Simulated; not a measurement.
# Ionisation of As: one atom, several choices of functional

How much does the choice of functional matter for taking an electron from As? Both As ([Ar] 3d10 4s2 4p3) and As⁺ ([Ar] 3d10 4s2 4p2) are run for each choice.

The numbers are computed with a radial shooting solver on a logarithmic mesh, Libxc functionals (scalar-relativistic Kohn-Sham, spin-polarised, spherical densities, finite nucleus; open shells are filled with parallel spins first), except any that are marked as measured or tabulated.

## Step 1: Starting point

```
element       : arsenic (Z = 33)
charge        : 0
electrons     : 33
configuration : [Ar] 3d10 4s2 4p3
ion           : As⁺, [Ar] 3d10 4s2 4p2
choices       : revPBE; PBE; PBEsol; BLYP; TASK exchange with Perdew-Wang LDA correlation
```

Outer shells as boxes (Hund's rule):

As
```
[Ar] core
3d [↑↓][↑↓][↑↓][↑↓][↑↓]
4s [↑↓]
4p [↑ ][↑ ][↑ ]
```

As⁺
```
[Ar] core
3d [↑↓][↑↓][↑↓][↑↓][↑↓]
4s [↑↓]
4p [↑ ][↑ ][  ]
```

## Step 2: revPBE: As

Settings of this run:

```text
Z 33
configuration [Ar] 3d10 4s2 4p3
relativity scalar-relativistic
functional pbe_r,pbe
spin polarised
nucleus finite rms 4.0968 fm
c 137.035999084
```

## Step 3: revPBE: As⁺

Settings of this run:

```text
Z 33
configuration [Ar] 3d10 4s2 4p2
relativity scalar-relativistic
functional pbe_r,pbe
spin polarised
nucleus finite rms 4.0968 fm
c 137.035999084
```

## Step 4: PBE: As

Settings of this run:

```text
Z 33
configuration [Ar] 3d10 4s2 4p3
relativity scalar-relativistic
functional pbe,pbe
spin polarised
nucleus finite rms 4.0968 fm
c 137.035999084
```

## Step 5: PBE: As⁺

Settings of this run:

```text
Z 33
configuration [Ar] 3d10 4s2 4p2
relativity scalar-relativistic
functional pbe,pbe
spin polarised
nucleus finite rms 4.0968 fm
c 137.035999084
```

## Step 6: PBEsol: As

Settings of this run:

```text
Z 33
configuration [Ar] 3d10 4s2 4p3
relativity scalar-relativistic
functional pbe_sol,pbe_sol
spin polarised
nucleus finite rms 4.0968 fm
c 137.035999084
```

## Step 7: PBEsol: As⁺

Changes since step 6:

```diff
@@ -1,3 +1,3 @@
 Z 33
-configuration [Ar] 3d10 4s2 4p3
+configuration [Ar] 3d10 4s2 4p2
 relativity scalar-relativistic
```

## Step 8: BLYP: As

Settings of this run:

```text
Z 33
configuration [Ar] 3d10 4s2 4p3
relativity scalar-relativistic
functional b88,lyp
spin polarised
nucleus finite rms 4.0968 fm
c 137.035999084
```

## Step 9: BLYP: As⁺

Settings of this run:

```text
Z 33
configuration [Ar] 3d10 4s2 4p2
relativity scalar-relativistic
functional b88,lyp
spin polarised
nucleus finite rms 4.0968 fm
c 137.035999084
```

## Step 10: TASK exchange with Perdew-Wang LDA correlation: As

Settings of this run:

```text
Z 33
configuration [Ar] 3d10 4s2 4p3
relativity scalar-relativistic
functional task,pw
spin polarised
nucleus finite rms 4.0968 fm
c 137.035999084
```

## Step 11: TASK exchange with Perdew-Wang LDA correlation: As⁺

Settings of this run:

```text
Z 33
configuration [Ar] 3d10 4s2 4p2
relativity scalar-relativistic
functional task,pw
spin polarised
nucleus finite rms 4.0968 fm
c 137.035999084
```

Before running it: what results should come out? Wanted: for each run, functional; E(As); Δ-SCF; −ε(HOMO); <r> HOMO; error.

The runs gave:

```
                                    functional  E(As) (hartree)  Δ-SCF (eV)  −ε(HOMO) (eV)  <r> HOMO (bohr)  error (eV)
                                        revPBE      -2261.02135       9.879          5.899            2.508       +0.09
                                           PBE      -2260.85402       9.900          5.920            2.511       +0.11
                                        PBEsol      -2259.25403       9.896          5.909            2.505       +0.11
                                          BLYP      -2261.25531       9.602          5.600            2.518       -0.19
TASK exchange with Perdew-Wang LDA correlation      -2260.57035      10.562          6.591            2.448       +0.77
```

In words: The NIST Atomic Spectra Database lists 9.789 eV (measured). Nearest is revPBE (+0.09 eV off), farthest TASK exchange with Perdew-Wang LDA correlation (+0.77 eV). The ionisation energies span 0.96 eV, the total energies of As 54.5 eV: most of the change in the total cancels in the difference. Open shells are spherical and high-spin; term and fine-structure splittings are not resolved.

**Sources of the measured values.**

NIST Atomic Spectra Database reports: ionisation energy of As 9.78855 eV.

Time and hardware: 10 timed runs behind this took 0.18 to 0.35 s of wall time each (median 0.21 s), on one thread (processor not recorded).
